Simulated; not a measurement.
## Molecular dynamics of RbLiMoO4

The input (input.yaml):

```yaml
accuracy: low
crystal:
  lattice:
    - [5.070648, -2.958148, 0.0]
    - [5.070648, 2.958148, 0.0]
    - [-3.700027, 0.0, 9.760211]
  atoms:
    - { symbol: Rb, position: [-0.03858659, 0.43715802, 0.4407337] }
    - { symbol: Rb, position: [0.60815673, 0.01459986, 0.03587937] }
    - { symbol: Li, position: [0.07603793, 0.74596017, 0.87103767] }
    - { symbol: Li, position: [0.62987894, 0.03365655, 0.37252953] }
    - { symbol: Mo, position: [0.25552411, 0.68359157, 0.22285509] }
    - { symbol: Mo, position: [0.71670421, 0.34432776, 0.78691971] }
    - { symbol: O, position: [0.77976, 1.10171507, 0.88823546] }
    - { symbol: O, position: [0.19925498, 0.65480488, 0.04111909] }
    - { symbol: O, position: [0.39238938, 0.59052982, 0.78128832] }
    - { symbol: O, position: [0.40585169, 0.36686743, 0.27651342] }
    - { symbol: O, position: [0.71698961, 0.20327659, 0.61647032] }
    - { symbol: O, position: [0.43329996, 0.85603245, 0.33119842] }
    - { symbol: O, position: [0.94956632, 0.46297856, 0.83852063] }
    - { symbol: O, position: [0.95503218, 0.85933862, 0.27970481] }
basis:
  ecutwfc: 420.0
kpoints:
  mp_grid: { grid: [2, 2, 1] }
hamiltonian:
  xc: pbe
scf:
  occupations: { method: fermi_dirac, width: 0.05 }
  lower_state_search: "off"
md:
  timestep: 1
  n_steps: 400
  ensemble: nvt_langevin
  temperature: 1950.0
  initial_velocities: maxwell_boltzmann
  seed: 963284
  friction: 0.05
```

Run as:

```bash
$ dft run input.yaml --threads 1 --pin off --max-ram 3072MiB --backend cpu --events-out ev --progress --plain --runs-dir out
```

It goes on from the last frame of an earlier run, with new velocities.

Output, in part (step lines):

```
md step     0: t =     0.00 fs  T =  1810.7 K  F+E_penalty+E_count = -21404.25446791 eV  E_kin = 3.276741 eV  (11 SCF iters)
md step     1: t =     1.00 fs  T =  1734.2 K  F+E_penalty+E_count = -21404.31882035 eV  E_kin = 3.138262 eV  (10 SCF iters)
md step     2: t =     2.00 fs  T =  1797.0 K  F+E_penalty+E_count = -21404.39173601 eV  E_kin = 3.251867 eV  (9 SCF iters)
md step     3: t =     3.00 fs  T =  1915.8 K  F+E_penalty+E_count = -21404.47536894 eV  E_kin = 3.466880 eV  (11 SCF iters)
md step     4: t =     4.00 fs  T =  2059.3 K  F+E_penalty+E_count = -21404.53401754 eV  E_kin = 3.726633 eV  (11 SCF iters)
md step     5: t =     5.00 fs  T =  2285.6 K  F+E_penalty+E_count = -21404.57524135 eV  E_kin = 4.136072 eV  (9 SCF iters)
md step     6: t =     6.00 fs  T =  2091.0 K  F+E_penalty+E_count = -21404.59218315 eV  E_kin = 3.783992 eV  (8 SCF iters)
md step     7: t =     7.00 fs  T =  1977.1 K  F+E_penalty+E_count = -21404.55341558 eV  E_kin = 3.577805 eV  (8 SCF iters)
[... lines left out ...]
md step   399: t =   399.00 fs  T =  1403.3 K  F+E_penalty+E_count = -21402.03039350 eV  E_kin = 2.539531 eV  (9 SCF iters)
md step   400: t =   400.00 fs  T =  1515.2 K  F+E_penalty+E_count = -21402.04883380 eV  E_kin = 2.741883 eV  (10 SCF iters)
```

The steps, from the saved trajectory:

| time (fs) | T (K) | potential energy less start (eV) |
| --- | --- | --- |
| 0.0 | 1811 | 0.000 |
| 13.0 | 1907 | 0.777 |
| 26.0 | 1704 | 1.278 |
| 39.0 | 1564 | 1.220 |
| 52.0 | 1910 | 0.840 |
| 65.0 | 1920 | 0.567 |
| 78.0 | 1837 | 1.200 |
| 91.0 | 1930 | 0.556 |
| 104.0 | 2447 | 0.156 |
| 117.0 | 2354 | 0.636 |
| 130.0 | 2349 | 1.156 |
| 143.0 | 1875 | 0.345 |
| 156.0 | 2084 | -0.180 |
| 169.0 | 1392 | 0.372 |
| 182.0 | 1925 | 1.451 |
| 195.0 | 2209 | 0.404 |
| 208.0 | 1406 | 0.274 |
| 221.0 | 2069 | 0.303 |
| 234.0 | 1273 | 1.469 |
| 247.0 | 1106 | 1.311 |
| 260.0 | 1488 | 0.393 |
| 273.0 | 1263 | 1.176 |
| 286.0 | 2773 | 0.987 |
| 299.0 | 1843 | 2.828 |
| 312.0 | 2361 | 0.768 |
| 325.0 | 2176 | 1.101 |
| 338.0 | 2066 | 1.525 |
| 351.0 | 1124 | 1.321 |
| 364.0 | 2322 | 0.525 |
| 377.0 | 2569 | 0.793 |
| 390.0 | 2092 | 2.131 |

The run went to its last step. A run of 0.4 ps of so small a system gives no equilibrium averages. Limits of this set-up: coarse k mesh, low accuracy level.

Mean squared displacements from the first frame to the last, about the centre of mass: Rb 0.63 Å², Li 0.71 Å², Mo 0.46 Å², O 1.24 Å².

Last frame:

```xyz
14
Lattice="5.0706 -2.9581 0.0000 5.0706 2.9581 0.0000 -3.7000 0.0000 9.7602" Properties=species:S:1:pos:R:3
Rb 0.106 1.293 4.877
Rb 2.631 -1.902 -0.438
Li 0.807 0.857 8.828
Li 2.515 -1.761 3.676
Mo 4.506 1.748 2.122
Mo 2.366 -1.710 7.833
O 6.976 0.113 9.022
O 3.704 1.082 0.665
O 2.102 0.015 8.175
O 3.740 0.931 3.553
O 1.412 -2.432 6.444
O 6.297 1.732 2.219
O 4.080 -1.419 7.903
O 8.886 0.357 2.908
```

The run took 27 min on 1 thread of Arm Neoverse V1 (shared host), peak memory 0.6 GiB.
